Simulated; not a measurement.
# CH₃BO₂S: single points with varied inputs

Aim: run CH₃BO₂S under a spread of inputs, and see what each costs and gives.

Computed with an electronic-structure code, Gaussian basis. Level: the settings change from run to run.

**1. The geometry**

An earlier PBE0-D4 in a triple-zeta def2 set relaxation fixed the geometry.

SMILES `SC1OBO1`, 8 atoms, charge 0, spin multiplicity 1.

Atoms are counted from 1 here; the program's logs count them from 0.

Bond lengths: S1–C2 1.792 Å, S1–H6 1.343 Å, C2–O3 1.420 Å, C2–O5 1.430 Å, C2–H7 1.091 Å, O3–B4 1.385 Å, B4–O5 1.379 Å, B4–H8 1.185 Å. Angles: C2–S1–H6 94.7°, S1–C2–O3 110.3°, S1–C2–O5 116.2°, S1–C2–H7 111.5°, O3–C2–O5 94.1°, O3–C2–H7 112.8°, O5–C2–H7 111.0°, C2–O3–B4 84.0°, O3–B4–O5 98.0°, O3–B4–H8 130.6°, O5–B4–H8 131.4°, C2–O5–B4 83.9°.

**2. MP2/x2c-TZVPPall**

This run has charge +1, multiplicity 2, atoms shaken by 0.15 Å, high accuracy.

Contents of in.yaml:

```yaml
crystal:
  periodic: [false, false, false]
  atoms:
    - {symbol: S, position_ang: [-1.411246, 1.146151, -0.629810]}
    - {symbol: C, position_ang: [0.127630, 0.742896, 0.032872]}
    - {symbol: O, position_ang: [-0.030245, -0.926977, -1.208178]}
    - {symbol: B, position_ang: [0.342250, -1.591103, 0.528070]}
    - {symbol: O, position_ang: [0.272648, -0.140958, 1.007453]}
    - {symbol: H, position_ang: [-1.038422, 2.382584, -0.282512]}
    - {symbol: H, position_ang: [0.777779, 1.037129, -0.662674]}
    - {symbol: H, position_ang: [0.484939, -2.860741, 0.692923]}
basis:
  gaussian: {orbitals: x2c-TZVPPall}
total_charge: 1
magnetization: {spin_polarized: true, initial_magnetization: 1}
hamiltonian: {xc: {name: HF}}
correlation: {method: mp2}
accuracy: high
```

On the command line:

```console
> dft run in.yaml --threads 2 --pin off --events-out ev --progress --plain --max-ram 4352MiB
```

Output:

```text
Functional definition: HF
  name "HF"
  cite "Fock, Z. Phys. 61, 126 (1930) doi:10.1007/BF01340294"
  parent pbe
  exchange = exact_x
  correlation = 0
3647 factors; integrals over basis functions are off by at most 1.5e-8 eV
mean field evaluation 1: about -16645.7597 eV, gradient 5.8e1 eV
mean field evaluation 2: about -16645.7688 eV, gradient 5.8e1 eV
mean field evaluation 4: about -16658.4322 eV, gradient 2.4e1 eV
mean field evaluation 8: about -16662.0337 eV, gradient 3.8e0 eV
mean field evaluation 16: about -16664.1460 eV, gradient 1.9e0 eV
mean field evaluation 32: about -16664.2507 eV, gradient 8.5e-2 eV
mean field evaluation 64: about -16663.9566 eV, gradient 2.3e0 eV
mean field evaluation 96: about -16658.3818 eV, gradient 1.1e1 eV
mean field evaluation 128: about -16661.1313 eV, gradient 7.7e0 eV
mean field evaluation 160: about -16661.4758 eV, gradient 2.7e0 eV
mean field evaluation 192: about -16661.6774 eV, gradient 9.6e-1 eV
mean field evaluation 224: about -16664.2194 eV, gradient 2.6e-1 eV
mean field -16664.25472517 eV, -612.4000657123 hartree, gradient 4.8e-8 eV, S^2 0.785858; 15 other end points of the search recorded, 0 dependent functions left out
9 core orbitals not correlated: weight in the atoms' cores, before any rotation towards them, 1.000 or more for the frozen orbitals, at most 0.000 for the correlated occupied ones
reference -16664.25472517 eV, -612.4000657123 hartree; 14, 13 occupied and 185, 186 virtual orbitals, 3647 factors
second order -22.83895951 eV of doubles, -0.00000000 eV of singles
Total energy: -16687.09368467 eV, -613.2393819934 hartree
Relativity: scalar
```

Wall time 3.3 min (2 threads of Arm Neoverse V1, shared host); peak memory 1.2 GiB.

⟨S²⟩ 0.786.

**3. BHLYP/def2-mTZVP**

Set apart from the defaults: charge +1, multiplicity 2, restricted open-shell orbitals, atoms shaken by 0.15 Å, D3(BJ) dispersion.

Contents of in.yaml:

```yaml
crystal:
  periodic: [false, false, false]
  atoms:
    - {symbol: S, position_ang: [-1.528649, 1.280264, -0.703381]}
    - {symbol: C, position_ang: [0.230192, 0.162887, -0.154173]}
    - {symbol: O, position_ang: [0.372490, -0.850417, -0.862591]}
    - {symbol: B, position_ang: [0.484866, -1.143534, 0.156505]}
    - {symbol: O, position_ang: [0.180302, -0.212713, 1.042088]}
    - {symbol: H, position_ang: [-0.935794, 2.630697, -0.151001]}
    - {symbol: H, position_ang: [0.998689, 1.086888, -0.477417]}
    - {symbol: H, position_ang: [0.469861, -2.605724, 1.053324]}
basis:
  gaussian: {orbitals: def2-mTZVP}
total_charge: 1
magnetization: {spin_polarized: false, initial_magnetization: 1}
hamiltonian: {xc: {name: BHLYP}, dispersion: d3bj}
output: {forces: true}
```

Same command.

Output (excerpt; [...] marks lines left out):

```text
Functional definition: BHLYP
  name "BHLYP"
  cite "Becke, J. Chem. Phys. 98, 1372 (1993) doi:10.1063/1.464304"
  cite "Becke, Phys. Rev. A 38, 3098 (1988) doi:10.1103/PhysRevA.38.3098"
  cite "Lee, Yang & Parr, Phys. Rev. B 37, 785 (1988) doi:10.1103/PhysRevB.37.785"
[...]
1070 factors; integrals over basis functions are off by at most 9.4e-4 eV
[...]
mean field -16672.14647350 eV, -612.6900821143 hartree, gradient 4.0e-5 eV, S^2 0.750000; 3 other end points of the search recorded, 0 dependent functions left out
[...]
reference -16672.14664896 eV, -612.6900885623 hartree; 23, 22 occupied and 94, 95 virtual orbitals, 1070 factors
Total energy: -16672.37579142 eV, -612.6985093926 hartree
Atom 0 at    -1.528649     1.280264    -0.703381 Å, force     1.233685     2.550496     1.188951 eV/Å
Atom 1 at     0.230192     0.162887    -0.154173 Å, force     0.068858    21.999678    -3.551665 eV/Å
Atom 2 at     0.372490    -0.850417    -0.862591 Å, force    -2.661459     3.559237   -30.055215 eV/Å
Atom 3 at     0.484866    -1.143534     0.156505 Å, force     4.944777   -27.764450    31.802031 eV/Å
Atom 4 at     0.180302    -0.212713     1.042088 Å, force    -0.874443     2.072254     3.295774 eV/Å
Atom 5 at    -0.935794     2.630697    -0.151001 Å, force    -1.339301    -2.968354    -1.129205 eV/Å
Atom 6 at     0.998689     1.086888    -0.477417 Å, force    -1.991245    -2.561839     1.084106 eV/Å
Atom 7 at     0.469861    -2.605724     1.053324 Å, force     0.619127     3.112978    -2.634777 eV/Å
Dipole moment:    -0.078907     0.824324    -0.266244 e Å
```

Run time: 8.5 s. Hardware: 2 threads of Arm Neoverse V1, shared host; peak memory 0.36 GiB.

Largest force 42.505 eV/Å.

**4. PBE0/cc-pVTZ**

This run has D3(BJ) with three-body dispersion, relativity set to scalar.

Contents of in.yaml:

```yaml
crystal:
  periodic: [false, false, false]
  atoms:
    - {symbol: S, position_ang: [-1.362250, 1.201867, -0.652525]}
    - {symbol: C, position_ang: [0.166933, 0.356207, -0.254366]}
    - {symbol: O, position_ang: [0.195064, -0.924605, -0.867514]}
    - {symbol: B, position_ang: [0.316316, -1.384517, 0.433540]}
    - {symbol: O, position_ang: [0.272387, -0.164073, 1.073638]}
    - {symbol: H, position_ang: [-0.973437, 2.379062, -0.136452]}
    - {symbol: H, position_ang: [1.037193, 0.964207, -0.505576]}
    - {symbol: H, position_ang: [0.439993, -2.485147, 0.853555]}
basis:
  gaussian: {orbitals: cc-pVTZ}
hamiltonian: {xc: {name: PBE0}, dispersion: d3bjatm, pseudopotentials: {relativity: scalar}}
```

The command is unchanged.

Output:

```text
Functional definition: PBE0
  name "PBE0"
  cite "Adamo & Barone, J. Chem. Phys. 110, 6158 (1999) doi:10.1063/1.478522"
  cite "Perdew, Burke & Ernzerhof, Phys. Rev. Lett. 77, 3865 (1996) doi:10.1103/PhysRevLett.77.3865"
  parent pbe
  parameter a = 0.25
  parameter kappa = 0.804
  parameter beta = 0.06672455060314922
  exchange = (1 - a)*pbe_x(kappa = kappa, mu = beta*pi^2/3) + a*exact_x
  correlation = pbe_c(beta = beta)
1183 factors; their error is unknown
mean field evaluation 1: about -16710.2694 eV, gradient 5.0e1 eV
mean field evaluation 2: about -16705.8532 eV, gradient 7.2e1 eV
mean field evaluation 4: about -16714.4206 eV, gradient 2.1e0 eV
mean field evaluation 8: about -16714.4289 eV, gradient 8.2e-2 eV
mean field evaluation 16: about -16714.4300 eV, gradient 4.0e-5 eV
mean field -16714.43004268 eV, -614.2439746210 hartree, gradient 4.0e-5 eV, S^2 0.000000; 0 other end points of the search recorded, 0 dependent functions left out
reference -16714.43007010 eV, -614.2439756286 hartree; 23, 23 occupied and 173, 173 virtual orbitals, 1183 factors
Total energy: -16714.56656559 eV, -614.2489917454 hartree
Relativity: scalar
```

It took 3.2 s on 2 threads of Arm Neoverse V1, shared host; peak memory 0.33 GiB.

**5. B97/def2-mTZVP**

This run has atoms shaken by 0.08 Å, a point charge of 1.00 e beside it.

Contents of in.yaml:

```yaml
crystal:
  periodic: [false, false, false]
  atoms:
    - {symbol: S, position_ang: [-1.465324, 1.136089, -0.701239]}
    - {symbol: C, position_ang: [0.196861, 0.310481, -0.165348]}
    - {symbol: O, position_ang: [0.213281, -0.905020, -0.801074]}
    - {symbol: B, position_ang: [0.277897, -1.363280, 0.392977]}
    - {symbol: O, position_ang: [0.248729, -0.225343, 1.051544]}
    - {symbol: H, position_ang: [-0.907663, 2.415832, -0.094555]}
    - {symbol: H, position_ang: [0.925778, 0.974177, -0.547180]}
    - {symbol: H, position_ang: [0.591254, -2.384655, 0.745332]}
basis:
  gaussian: {orbitals: def2-mTZVP, point_charges: [{charge: 1.00, position_ang: [3.993, -0.894, -0.260]}]}
hamiltonian: {xc: {name: B97}}
```

Same command.

Output (excerpt; [...] marks lines left out):

```text
Functional definition: B97
  name "B97"
  cite "Becke, J. Chem. Phys. 107, 8554 (1997) doi:10.1063/1.475007"
[...]
      + integral(e_c_pw_opposite_spin*poly(b97_u_opposite, cos0, cos1, cos2))
1023 factors; their error is unknown
[...]
mean field -16690.21436549 eV, -613.3540648981 hartree, gradient 5.0e-5 eV, S^2 0.000000; 0 other end points of the search recorded, 0 dependent functions left out
reference -16690.21439143 eV, -613.3540658513 hartree; 23, 23 occupied and 94, 94 virtual orbitals, 1023 factors
Total energy: -16690.21439143 eV, -613.3540658513 hartree
```

It took 4.5 s on 2 threads of Arm Neoverse V1, shared host; peak memory 0.26 GiB.

**6. LC-wPBE/def2-SVPD**

This run has atoms shaken by 0.15 Å.

Contents of in.yaml:

```yaml
crystal:
  periodic: [false, false, false]
  atoms:
    - {symbol: S, position_ang: [-1.311623, 1.028468, -0.797225]}
    - {symbol: C, position_ang: [0.198397, 0.344410, -0.561457]}
    - {symbol: O, position_ang: [0.019312, -0.667681, -0.796391]}
    - {symbol: B, position_ang: [0.299955, -1.349627, 0.528021]}
    - {symbol: O, position_ang: [0.428521, -0.110880, 1.232303]}
    - {symbol: H, position_ang: [-0.966108, 2.195920, -0.065418]}
    - {symbol: H, position_ang: [1.155666, 0.863380, -0.455292]}
    - {symbol: H, position_ang: [0.547087, -2.456539, 1.162281]}
basis:
  gaussian: {orbitals: def2-SVPD}
hamiltonian: {xc: {name: LC-wPBE}}
```

Same command.

Output (excerpt; [...] marks lines left out):

```text
Functional definition: LC-wPBE
  name "LC-wPBE"
  cite "Vydrov & Scuseria, J. Chem. Phys. 125, 234109 (2006) doi:10.1063/1.2409292"
  cite "Heyd & Scuseria, J. Chem. Phys. 120, 7274 (2004) doi:10.1063/1.1668634"
  cite "Ernzerhof & Perdew, J. Chem. Phys. 109, 3313 (1998) doi:10.1063/1.476928"
  cite "Perdew, Burke & Ernzerhof, Phys. Rev. Lett. 77, 3865 (1996) doi:10.1103/PhysRevLett.77.3865"
  parent pbe
[...]
1160 factors; their error is unknown
558 factors; integrals over basis functions are off by at most 3.5e-5 eV
[...]
mean field -16672.57034746 eV, -612.7056591950 hartree, gradient 9.0e-5 eV, S^2 0.000000; 0 other end points of the search recorded, 0 dependent functions left out
reference -16672.57034747 eV, -612.7056591953 hartree; 23, 23 occupied and 114, 114 virtual orbitals, 1160 factors
Total energy: -16672.57034747 eV, -612.7056591953 hartree
```

Run time: 2.7 s. Hardware: 2 threads of Arm Neoverse V1, shared host.

**7. CAM-B3LYP/aug-pcseg-2**

Set apart from the defaults: D3(BJ) with three-body dispersion.

Contents of in.yaml:

```yaml
crystal:
  periodic: [false, false, false]
  atoms:
    - {symbol: S, position_ang: [-1.362250, 1.201867, -0.652525]}
    - {symbol: C, position_ang: [0.166933, 0.356207, -0.254366]}
    - {symbol: O, position_ang: [0.195064, -0.924605, -0.867514]}
    - {symbol: B, position_ang: [0.316316, -1.384517, 0.433540]}
    - {symbol: O, position_ang: [0.272387, -0.164073, 1.073638]}
    - {symbol: H, position_ang: [-0.973437, 2.379062, -0.136452]}
    - {symbol: H, position_ang: [1.037193, 0.964207, -0.505576]}
    - {symbol: H, position_ang: [0.439993, -2.485147, 0.853555]}
basis:
  gaussian: {orbitals: aug-pcseg-2}
hamiltonian: {xc: {name: CAM-B3LYP}, dispersion: d3bjatm}
output: {forces: true}
```

Same command.

Output (excerpt; [...] marks lines left out):

```text
Functional definition: CAM-B3LYP
  name "CAM-B3LYP"
  cite "Yanai, Tew & Handy, Chem. Phys. Lett. 393, 51 (2004) doi:10.1016/j.cplett.2004.06.011"
  cite "Iikura, Tsuneda, Yanai & Hirao, J. Chem. Phys. 115, 3540 (2001) doi:10.1063/1.1383587"
  cite "Becke, Phys. Rev. A 38, 3098 (1988) doi:10.1103/PhysRevA.38.3098"
  cite "Lee, Yang & Parr, Phys. Rev. B 37, 785 (1988) doi:10.1103/PhysRevB.37.785"
  cite "Vosko, Wilk & Nusair, Can. J. Phys. 58, 1200 (1980) doi:10.1139/p80-159"
[...]
  # Exact exchange under (alpha + beta erf(omega r))/r, Becke's under what is left of 1/r.
[...]
1304 factors; their error is unknown
590 factors; integrals over basis functions are off by at most 3.6e-5 eV
[...]
mean field -16693.83613107 eV, -613.4871623282 hartree, gradient 7.6e-5 eV, S^2 0.000000; 0 other end points of the search recorded, 0 dependent functions left out
[...]
reference -16693.83627550 eV, -613.4871676362 hartree; 23, 23 occupied and 280, 280 virtual orbitals, 1304 factors
Total energy: -16693.95967210 eV, -613.4917023773 hartree
Atom 0 at    -1.362250     1.201867    -0.652525 Å, force     0.011364     0.109470     0.044611 eV/Å
Atom 1 at     0.166933     0.356207    -0.254366 Å, force     0.104158     0.390693    -0.166648 eV/Å
Atom 2 at     0.195064    -0.924605    -0.867514 Å, force     0.035545    -0.085424     0.260756 eV/Å
Atom 3 at     0.316316    -1.384517     0.433540 Å, force     0.030316    -0.179268     0.064424 eV/Å
Atom 4 at     0.272387    -0.164073     1.073638 Å, force    -0.001602    -0.221207    -0.152553 eV/Å
Atom 5 at    -0.973437     2.379062    -0.136452 Å, force    -0.048754    -0.060075    -0.036199 eV/Å
Atom 6 at     1.037193     0.964207    -0.505576 Å, force    -0.110988    -0.097342     0.037407 eV/Å
Atom 7 at     0.439993    -2.485147     0.853555 Å, force    -0.020039     0.143152    -0.051799 eV/Å
Dipole moment:     0.172778     0.208133     0.038797 e Å
```

Wall time 16 s (2 threads of Arm Neoverse V1, shared host); peak memory 1.3 GiB.

Largest force 0.437 eV/Å, dipole 1.31 D.

**8. wB97M-V/pcseg-2**

Set apart from the defaults: charge -1, multiplicity 2, finite nuclei, a point charge of -1.00 e beside it, the search for lower states set to full.

Changes to in.yaml since step 7:

```diff
@@ -12,4 +12,6 @@
 basis:
-  gaussian: {orbitals: aug-pcseg-2}
-hamiltonian: {xc: {name: CAM-B3LYP}, dispersion: d3bjatm}
-output: {forces: true}
+  gaussian: {orbitals: pcseg-2, nuclear_model: gaussian, point_charges: [{charge: -1.00, position_ang: [5.789, 0.844, 0.447]}]}
+total_charge: -1
+magnetization: {spin_polarized: true, initial_magnetization: 1}
+hamiltonian: {xc: {name: wB97M-V}}
+scf: {lower_state_search: full}
```

Launched as before.

Output (excerpt; [...] marks lines left out):

```text
Functional definition: wB97M-V
  name "wB97M-V"
  cite "Mardirossian & Head-Gordon, J. Chem. Phys. 144, 214110 (2016) doi:10.1063/1.4952647"
  cite "Becke, J. Chem. Phys. 107, 8554 (1997) doi:10.1063/1.475007"
  cite "Vydrov & Van Voorhis, J. Chem. Phys. 133, 244103 (2010) doi:10.1063/1.3521275"
  # Of w^i u^j: cxij and so on, Table III.
[...]
  gx(w, u) = 1 - cx + cx01*u + cx10*w
  gss(w, u) = css00 + css04*u^4 + css10*w + css20*w^2 + css43*w^4*u^3
  gos(w, u) = cos00 + cos10*w + (cos20 + cos21*u)*w^2 + (cos60 + cos61*u)*w^6
[...]
      + integral(e_c_pw_mod_opposite_spin*gos(b97_w_opposite, b97_u_opposite)) + vv10(b, c)
1057 factors; their error is unknown
242 factors; integrals over basis functions are off by at most 1.7e-5 eV
[...]
mean field -16689.38456588 eV, -613.3235703249 hartree, gradient 1.9e-5 eV, S^2 0.752096; 13 other end points of the search recorded, 0 dependent functions left out
reference -16689.38461475 eV, -613.3235721207 hartree; 24, 23 occupied and 172, 173 virtual orbitals, 1057 factors
Total energy: -16689.38461475 eV, -613.3235721207 hartree
```

It took 4.5 min on 2 threads of Arm Neoverse V1, shared host; peak memory 1 GiB.

⟨S²⟩ 0.752.

**9. RPBE/cc-pVTZ-DK**

This run has coordinates scaled by 0.92, finite nuclei, D3(BJ) with three-body dispersion.

Contents of in.yaml:

```yaml
crystal:
  periodic: [false, false, false]
  atoms:
    - {symbol: S, position_ang: [-1.253270, 1.105718, -0.600323]}
    - {symbol: C, position_ang: [0.153578, 0.327710, -0.234016]}
    - {symbol: O, position_ang: [0.179459, -0.850636, -0.798113]}
    - {symbol: B, position_ang: [0.291011, -1.273756, 0.398857]}
    - {symbol: O, position_ang: [0.250596, -0.150947, 0.987747]}
    - {symbol: H, position_ang: [-0.895562, 2.188737, -0.125536]}
    - {symbol: H, position_ang: [0.954218, 0.887070, -0.465130]}
    - {symbol: H, position_ang: [0.404794, -2.286336, 0.785271]}
basis:
  gaussian: {orbitals: cc-pVTZ-DK, nuclear_model: gaussian}
hamiltonian: {xc: {name: RPBE}, dispersion: d3bjatm}
```

Same command.

Output:

```text
Functional definition: RPBE
  name "RPBE"
  cite "Hammer, Hansen & Nørskov, Phys. Rev. B 59, 7413 (1999) doi:10.1103/PhysRevB.59.7413"
  cite "Perdew, Burke & Ernzerhof, Phys. Rev. Lett. 77, 3865 (1996) doi:10.1103/PhysRevLett.77.3865"
  parameter kappa = 0.804
  parameter beta = 0.06672455060314922
  exchange = rpbe_x(kappa = kappa, mu = beta*pi^2/3)
  correlation = pbe_c(beta = beta)
1162 factors; their error is unknown
mean field evaluation 1: about -16717.0406 eV, gradient 6.6e1 eV
mean field evaluation 2: about -16698.8460 eV, gradient 1.2e2 eV
mean field evaluation 4: about -16724.8417 eV, gradient 5.4e0 eV
mean field evaluation 8: about -16724.8957 eV, gradient 1.9e-1 eV
mean field evaluation 16: about -16724.8537 eV, gradient 3.0e-4 eV
mean field -16724.85369504 eV, -614.6270367796 hartree, gradient 7.3e-5 eV, S^2 0.000000; 0 other end points of the search recorded, 0 dependent functions left out
reference -16724.85373053 eV, -614.6270380839 hartree; 23, 23 occupied and 173, 173 virtual orbitals, 1162 factors
Total energy: -16725.85551907 eV, -614.6638531339 hartree
Relativity: scalar
```

Run time: 2.8 s. Hardware: 2 threads of Arm Neoverse V1, shared host.

**10. The runs in one table**

```csv
level,charge,multiplicity,geometry,functions,energy (eV),time
MP2/x2c-TZVPPall,1,2,shaken,208,-16687.094,3.3 min
BHLYP/def2-mTZVP,1,2,shaken,117,-16672.376,8.5 s
PBE0/cc-pVTZ,0,1,relaxed,196,-16714.567,3.2 s
B97/def2-mTZVP,0,1,"shaken, point charge",117,-16690.214,4.5 s
LC-wPBE/def2-SVPD,0,1,shaken,137,-16672.570,2.7 s
CAM-B3LYP/aug-pcseg-2,0,1,relaxed,303,-16693.960,16 s
wB97M-V/pcseg-2,-1,2,"relaxed, point charge",196,-16689.385,4.5 min
RPBE/cc-pVTZ-DK,0,1,scaled,196,-16725.856,2.8 s
```

**11. Summary of results**

| quantity | value |
| --- | --- |
| runs | 8 |
| quickest | LC-wPBE/def2-SVPD, 2.7 s |
| slowest | wB97M-V/pcseg-2, 4.5 min |
| spread of total energies, same state and geometry | 20.6 eV |

What this shows: Run time spans a factor of 99, from LC-wPBE/def2-SVPD to wB97M-V/pcseg-2. The jobs differ in tasks and options as well as level. The totals spread over 21 eV; they can't be compared across methods or bases. Some of these runs are scalar-relativistic and others not, which shifts the totals of all-electron atoms past neon by eV; core potentials, where a basis has them, take the core out of the total altogether. At the PBE0-D4/def2-TZVP geometry and in the same state, runs without warnings or point charges leave forces up to 0.44 eV/Å (CAM-B3LYP/aug-pcseg-2).
